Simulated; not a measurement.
**GaP: lattice vibrations and screening**

This session takes GaP and sets out to find the equilibrium cell, relax to small forces and stress and compute the phonons at Γ and, if it has a gap, its response to an electric field.

Computed with an electronic-structure code (DFT PBE, scalar-relativistic, plane waves, PAW, unless a step's input says otherwise).

### 1 Starting point

Symmetry: P6_3mc, No. 186, hexagonal system. Conventional cell: a = 3.842 Å, b = 3.842 Å, c = 6.333 Å, α = 90.00°, β = 90.00°, γ = 120.00°. Ga (site symmetry 3m) is surrounded by 4 P at 2.36 to 2.37 Å. P (site symmetry 3m) has 4 Ga at 2.36 to 2.37 Å as nearest neighbours.

Structure file:

```cif
data_structure
_symmetry_space_group_name_H-M 'P 1'
_symmetry_Int_Tables_number 1
_cell_length_a 3.8417
_cell_length_b 3.8417
_cell_length_c 6.3329
_cell_angle_alpha 90.000
_cell_angle_beta 90.000
_cell_angle_gamma 120.000
_cell_volume 80.94
loop_
_atom_site_label
_atom_site_type_symbol
_atom_site_fract_x
_atom_site_fract_y
_atom_site_fract_z
_atom_site_occupancy
Ga1 Ga 0.66667 0.33333 0.50005 1
Ga2 Ga 0.33333 0.66667 0.00005 1
P1 P 0.66667 0.33333 0.87395 1
P2 P 0.33333 0.66667 0.37395 1
```

Source of the structure: the Materials Project (structure only).

### 2 Probe: one point at the start

The input, input.yaml:

```yaml
crystal:
  lattice:
    - [3.8417188846, 0.0, 0.0]
    - [-1.9208594423, 3.3270261483, 0.0]
    - [0.0, 0.0, 6.33293273]
  atoms:
    - { symbol: Ga, position: [0.66666667, 0.33333333, 0.50005449] }
    - { symbol: Ga, position: [0.33333333, 0.66666667, 5.449e-05] }
    - { symbol: P, position: [0.66666667, 0.33333333, 0.87394551] }
    - { symbol: P, position: [0.33333333, 0.66666667, 0.37394551] }
basis:
  ecutwfc: 240.0
kpoints:
  mp_grid: { grid: [6, 6, 4] }
hamiltonian:
  xc: pbe
scf:
  occupations: { method: gaussian, width: 0.1 }
output:
  forces: true
  stress: true
  eigenvalues: true
```

Command:

```sh
$ dft run input.yaml --threads 1 --pin off --max-ram 2560MiB --backend cpu --events-out ev --progress --plain --runs-dir out
```

What it wrote, cut to the lines that bear on the results:

```text
Warning: basis.ecutwfc = 240 eV is below the records' recommended 420 eV, and the density's cutoff is lower with it unless basis.ecutrho_ratio is high enough to keep the records' density cutoff: compare with a run at a higher cutoff
Warning: RAYON_NUM_THREADS=1 ignored (pool sized by the plan → 1); use --threads N
[...]
Pseudopotentials: kind: paw
Pseudopotential: Ga, paw, valence charge 13, recommended cutoff 420 eV (normal), Ga.paw
Pseudopotential: P, paw, valence charge 5, recommended cutoff 420 eV (normal), P.paw
Functional definition: PBE
[...]
Crystal: 4 atoms, lattice volume = 80.944 Å³
Basis set: ecut = 240 eV, 699 PW (Γ), exchange–correlation on 40×40×64 points (8 copies of the dense FFT grid, shifted against one another)
Bands: 22, of which v1, the nominal top of the filled ones, is band 18 counted from 1 (17 counted from 0)
[...]
SCF iter   7: F=-9074.806691 eV  HF=-9074.806691 eV  |F-HF|=3.52e-8  |Δ(HF+E_count)|=   3.19e-7  Δρ=4.55e-6  dr2=2.69e-8  ethr=2.78e-10  ⟨swp⟩=7.4  Hψ=2067  notcnv=0
[...]
SCF converged after 7 iterations
Free energy (F): -9074.806691 eV
[...]
E sigma→0 (E₀):  -9074.806691 eV
Fermi energy:    7.836466 eV
[...]
--- Forces (eV/Å), atoms counted from 1 ---
  atom   1  Ga     0.00000000     0.00000000     0.00716865
  atom   2  Ga     0.00000000    -0.00000000     0.00716865
  atom   3  P      0.00000000     0.00000000    -0.00718739
  atom   4  P      0.00000000    -0.00000000    -0.00718739
[...]
--- Stress (GPa, compression-positive) ---
        2.925682       0.000000       0.000000
       -0.000000       2.925682       0.000000
        0.000000       0.000000       2.536989
  P = ⅓ Tr σ = 2.7961 GPa (27.961 kbar)
--- Band table (eV; the first three rows and the last of 21) ---
[... band rows left out ...]
[...]
```

Run time: 0.98 s. Hardware: 1 thread of Intel Xeon 6975P-C (Granite Rapids), shared host; peak memory 0.36 GiB.

From the probe: pressure 2.8 GPa, largest force 0.01 eV/Å, gap on this mesh 1.37 eV. The cutoff lies under the recommended one, so pressure and forces carry a basis error. The gap decides the next run's mesh: 9×9×4 points and a smearing of 0.02 eV.

(Part 1 of 4 ends here.)
